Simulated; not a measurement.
# LaP: stress in a strained cell, part 2 of 2

Aim: deform LaP (equal xx and yy strain of +2 %) and compute stress, forces and field gradients with LAPW, PAW and all-electron datasets made for the crystal.

DFT LDA; a database cell (COD). «Crystal datasets» are all-electron PAW datasets made for this crystal.

**5. Datasets made for this crystal**

input.yaml

```yaml
crystal:
  lattice:
    - [0.0, 3.07275, 3.0125]
    - [3.07275, 0.0, 3.0125]
    - [3.07275, 3.07275, 0.0]
  atoms:
    - { symbol: La, position: [0.0, 0.0, 0.0] }
    - { symbol: P, position: [0.5, 0.5, 0.5] }
kpoints:
  mp_grid: { grid: [10, 10, 10] }
scf:
  occupations: { method: fermi_dirac, width: 0.03 }
hamiltonian:
  xc: lda
  pseudopotentials: { kind: all_electron, datasets: crystal }
output:
  forces: true
  stress: true
  eigenvalues: true
  efg: { contact_densities: true }
```

Launch:

```bash
$ dft run input.yaml --threads 1 --pin off --max-ram 3072MiB --backend cpu --events-out ev --progress --plain --runs-dir out
```

Log:

```text
hamiltonian.pseudopotentials.datasets: crystal makes datasets for this crystal and solves the spheres of its atoms anew in each pass: cutoff 240.0 eV, the density's 960.0 eV; for an error of 0.50 meV an atom under PBE, 1.0 meV for the cell; an energy difference from a run of another recipe may be off by several times the error for the cell, under r2SCAN by more, where some 0.1 meV an atom stays at smaller errors; P in spheres of 1.376 Å, 5 of its electrons in bands; La in spheres of 1.376 Å, 11 of its electrons in bands
La: output.efg is read without spin–orbit coupling, which moves field gradients at and beside such atoms by some per cent and up to a factor of two; PAW files take it under magnetization.noncollinear and magnetization.spin_orbit
Engine: dft
Pseudopotentials: kind: all_electron
Pseudopotential: La, paw, valence charge 11, recommended cutoff 240 eV (normal), Koelling and Harmon's equation, gaussian nucleus
Pseudopotential: P, paw, valence charge 5, recommended cutoff 240 eV (normal), Koelling and Harmon's equation, gaussian nucleus
Functional definition: SPW92
  exchange = slater_x
  correlation = pw_c
Crystal: 2 atoms, lattice volume = 56.887 Å³
Basis set: ecut = 240 eV, 515 PW (Γ)
Bands: 12, of which v1, the nominal top of the filled ones, is band 8 counted from 1 (7 counted from 0)
Symmetry: 16 space group operations
Space group: I4/mmm (ITA 139), of the structure as read, at distance tolerance 3.8e-5 Å
k-points: 102 of 1000
Non-local potential: La, projectors of the file, l = 0: 2, l = 1: 2, l = 2: 1, l = 3: 2
Non-local potential: P, projectors of the file, l = 0: 1, l = 1: 1
PAW form: soft (Blöchl's): semilocal exchange-correlation on the pseudo side does not see the compensation charge
PAW one-centre angular grid: La, 590 points (default); XC on its mesh's 1849 points in the sphere
PAW one-centre angular grid: P, 110 points (default); XC on its mesh's 1991 points in the sphere
Initial density: superposition of atomic densities (neutral atoms: chi_scale 0, normalization atom)
Initial wavefunctions: pseudopotential atomic-orbital guess
Functional: x = slater, c = lda
iter 1 solved again at ethr=1.10e-2 eV; its pass at ethr=1.00e-1 eV (dr2=1.76e0 eV) is discarded
SCF iter   1: F=—  HF=-240217.120388 eV  |F-HF|=—  |Δ(HF+E_count)|=         —  Δρ=3.30e-2  dr2=1.51e0  ethr=1.10e-2  ⟨swp⟩=4.3  Hψ=7428  notcnv=1
preconditioner: auto → none  [insulator: Δε(μ)=0.472 eV  Ē_g=11.034 eV  σ=0.030 eV  W_gap=1.00  n_scr=14 (ndim 8)  ℏωp=18.4 eV  f_vac=0.000  D(μ)=0.00/eV (n_scr^D=0)  ε∞_Penn≈3.8]
SCF iter   2: F=—  HF=-240216.880799 eV  |F-HF|=—  |Δ(HF+E_count)|=   2.40e-1  Δρ=1.98e-2  dr2=4.10e-1  ethr=9.42e-3  ⟨swp⟩=4.5  Hψ=3628  notcnv=0  defer=9
iter 3 solved again at ethr=1.74e-4 eV; its pass at ethr=2.56e-3 eV (dr2=2.79e-2 eV) is discarded
SCF iter   3: F=—  HF=-240216.780923 eV  |F-HF|=—  |Δ(HF+E_count)|=   9.99e-2  Δρ=6.06e-3  dr2=2.87e-2  ethr=1.74e-4  ⟨swp⟩=5.1  Hψ=7544  notcnv=1  defer=129
SCF iter   4: F=—  HF=-240216.780497 eV  |F-HF|=—  |Δ(HF+E_count)|=   4.25e-4  Δρ=1.41e-3  dr2=2.08e-3  ethr=1.74e-4  ⟨swp⟩=4.0  Hψ=2774  notcnv=0  defer=55
SCF iter   5: F=—  HF=-240216.781942 eV  |F-HF|=—  |Δ(HF+E_count)|=   1.44e-3  Δρ=4.83e-4  dr2=2.59e-4  ethr=1.30e-5  ⟨swp⟩=5.2  Hψ=3933  notcnv=0  defer=67
SCF iter   6: F=—  HF=-240216.781982 eV  |F-HF|=—  |Δ(HF+E_count)|=   4.02e-5  Δρ=1.21e-4  dr2=4.26e-6  ethr=1.62e-6  ⟨swp⟩=4.5  Hψ=3502  notcnv=0  defer=42
SCF iter   7: F=—  HF=-240216.782025 eV  |F-HF|=—  |Δ(HF+E_count)|=   4.26e-5  Δρ=2.19e-5  dr2=5.76e-7  ethr=2.66e-8  ⟨swp⟩=5.1  Hψ=3581  notcnv=0  defer=26
SCF iter   8: F=—  HF=-240216.782025 eV  |F-HF|=—  |Δ(HF+E_count)|=   1.04e-7  Δρ=4.59e-6  dr2=1.32e-8  ethr=3.60e-9  ⟨swp⟩=4.3  Hψ=2866  notcnv=0  defer=19
SCF iter   9: F=-240216.782034 eV  HF=-240216.782034 eV  |F-HF|=5.53e-10  |Δ(HF+E_count)|=   9.89e-6  Δρ=8.14e-6  dr2=6.30e-9  ethr=8.27e-11  ⟨swp⟩=5.2  Hψ=4092  notcnv=0  defer=9
SCF 1 converged in 9 iterations: F = -240216.782034 eV  dr2 = 6.30e-9
  Residual-converged pass: ⟨swp⟩=4.9  Hψ=3699  notcnv=0  max |occ|·‖R‖ = 5.2e-6 eV (tolerance 5.3e-6 eV)  dr2=6.32e-9  dr2_onsite=1.05e-8  max |Δocc| = 4.1e-9
SCF converged after 9 iterations
Free energy (F): -240216.782034 eV
Harris-Foulkes:  -240216.782034 eV  (|F-HF|=5.53e-10)
Internal energy: -240216.781407 eV  (E = F + TS)
E sigma→0 (E₀):  -240216.781720 eV
Entropy (-TS):   -0.000627 eV (-0.313 meV/atom)
Past the cutoff: the bands carry plane waves up to 1.75 times it, of which those up to 1.5 times it add -0.000074 eV an atom, each by itself; the spheres take 0.000062 eV an atom off the energy for waves past 1.75 times it
By the cutoff:   a pressure is off by up to 0.004 GPa (1.2 times the spheres' own share and the shells' term, over an atom's volume, and 0.004 GPa: a bound that held against runs at twice the plane waves)
Past the cutoffs: a stress includes 0.0003 GPa for waves and charges beyond them, in addition to the slope of what the spheres take
In the spheres:  the bands' charges fall short by 1.5e-6 e at most (sound up to 1e-3)
Fermi energy:    10.615748 eV
--- Per-component energies (eV) ---
  The terms above E_closure are by the made datasets' own strengths, without shells solved beside the bands.
--- Forces (eV/Å), atoms counted from 1 ---
  atom   1  La     0.00000000     0.00000000    -0.00000000
  atom   2  P      0.00000000     0.00000000     0.00000000
  max |Σ_I F_I| component: 3.16e-30 eV/Å
--- Stress (GPa, compression-positive) ---
       -6.379581       0.000000       0.000000
        0.000000      -6.379581       0.000000
        0.000000       0.000000      -4.138374
  P = ⅓ Tr σ = -5.6325 GPa (-56.325 kbar)
--- PAW observables at the nuclei: V_zz in 10²¹ V/m², potentials from the cell's mean, atoms counted from 1 ---
  atom   1  La V_zz =    -3.095311   η = -0.0000   by run symmetry: allowed
            electrostatic potential = -9869.304361 V   contact ρ = 2237949.108199 e/Å³
  atom   2  P  V_zz =    -0.704478   η = 0.0000   by run symmetry: allowed
            electrostatic potential = -1494.931246 V   contact ρ = 15893.836918 e/Å³
--- Band table (eV; the first three rows and the last of 102) ---
  k-point 0: bands = ["-21.3136", "-4.7883", "-4.7827", "-4.7827", "1.5349", "10.6700", "10.6700", "10.7293", "12.2731", "12.2731"]
  k-point 1: bands = ["-21.3098", "-4.8486", "-4.7898", "-4.7880", "1.6581", "10.2256", "10.3947", "10.4364", "12.2907", "12.4053"]
  k-point 2: bands = ["-21.2999", "-5.0077", "-4.8017", "-4.7995", "1.9831", "9.3326", "9.8757", "9.9045", "12.3313", "12.7010"]
  k-point 101: bands = ["-21.2589", "-5.2298", "-4.9670", "-4.9670", "1.9307", "9.7629", "10.4288", "10.4288", "10.5243", "13.2313"]
```

It took 11 s on 1 thread of Arm Neoverse V2, shared host; peak memory 0.51 GiB.

In short: pressure -5.63 GPa; no gap; Vzz La1 -3.10 (η = 0.00), P2 -0.70 (η = 0.00) (10²¹ V/m²).

**6. Stress and forces compared**

Stress (GPa, compression positive):

```
          method     xx     yy     zz    yz    xz    xy
            LAPW  -6.38  -6.38  -4.14  0.00  0.00  0.00
             PAW  -6.40  -6.40  -4.16  0.00  0.00  0.00
crystal datasets  -6.38  -6.38  -4.14  0.00  0.00  0.00
```

```
          method  pressure (GPa)  Vzz La1 (10²¹ V/m²)  Vzz P2 (10²¹ V/m²)  SCF cycles, all passes
            LAPW           -5.63                    –                   –                       7
             PAW           -5.65                -3.03               -0.71                       6
crystal datasets           -5.63                -3.10               -0.70                       9
```

**7. Summary of results**

This closing draws on all 2 parts.

| quantity | value |
| --- | --- |
| pressure | LAPW -5.63, PAW -5.65, crystal datasets -5.63 GPa |
| largest shear or deviatoric stress (LAPW) | 1.49 GPa |

What this shows: The largest part of the stress beyond the pressure is 1.49 GPa in size, in the zz component; the atoms are carried along and not relaxed. No run of the undeformed cell stands beside it, so the pressure holds what the given cell had before the change. PAW: stress within 0.03 GPa of LAPW. Crystal datasets: stress within 0.01 GPa of LAPW. Spin-orbit coupling is left out, though the cell holds La; in elements this heavy it can shift bands and gaps by tenths of an eV.
